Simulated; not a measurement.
# Cu3O2: the effect of target pressure

Crystal: Cu3O2.

```
Cu O
1.0
    -2.02298    2.02298    3.67362
     2.02298   -2.02298    3.67362
     2.02298    2.02298   -3.67362
Cu O
3 2
Direct
  0.00000 0.00000 0.00000
  0.75000 0.25000 0.50000
  0.25000 0.75000 0.50000
  0.50000 0.00000 0.50000
  0.00000 0.50000 0.50000
```

The cell comes from a database or a generator and needn't be the stable form of this composition.

Alike in all runs:

```yaml
Program: an electronic-structure code
Task: relaxation of cell and atoms
Functional: PBEsol
Potentials_or_basis: built-in PAW
Cutoff: "420 eV (not typed: the program's choice for these potentials)"
k_mesh: 9 × 9 × 9
Occupations: fermi-dirac, width 0.05 eV
Spin: no spin polarisation
```

Each run relaxes the cell or the atoms first.

Problem. One run gave: relaxed volume 10.66 Å³/atom. Which target pressure did it use?
A. 20 GPa
B. 2 GPa
C. 10 GPa
D. 30 GPa
E. 5 GPa

Solution. C.

```tsv
target pressure	relaxed volume (Å³/atom)
0 GPa	11.44
2 GPa	11.26
5 GPa	11.01
10 GPa	10.66
20 GPa	10.12
30 GPa	9.71
```

Caveats: the plane-wave basis is chosen anew once the cell has moved, so the energies of steps on either side of that aren't comparable; an odd number of electrons without spin polarisation forces a metal; a magnetic or distorted state may lie lower; the run has no spin polarisation; the PAW data sets come from PBE, with cores solved anew for the run's functional, which leaves a small shift of forces and pressure; the volume moved by over 15 % (some runs).

Cost: 6 timed runs behind this (PBEsol cell relaxation; inputs of 5 atoms) took 12 to 14 s of wall time each (median 13 s), on 2 threads of AMD EPYC 9R45 (Zen 5). Launch command: `dft run input.yaml --threads 2 --pin off --max-ram 5632MiB --backend cpu --events-out ev --progress --plain --runs-dir out`. The hosts were shared, and the program was a development build.
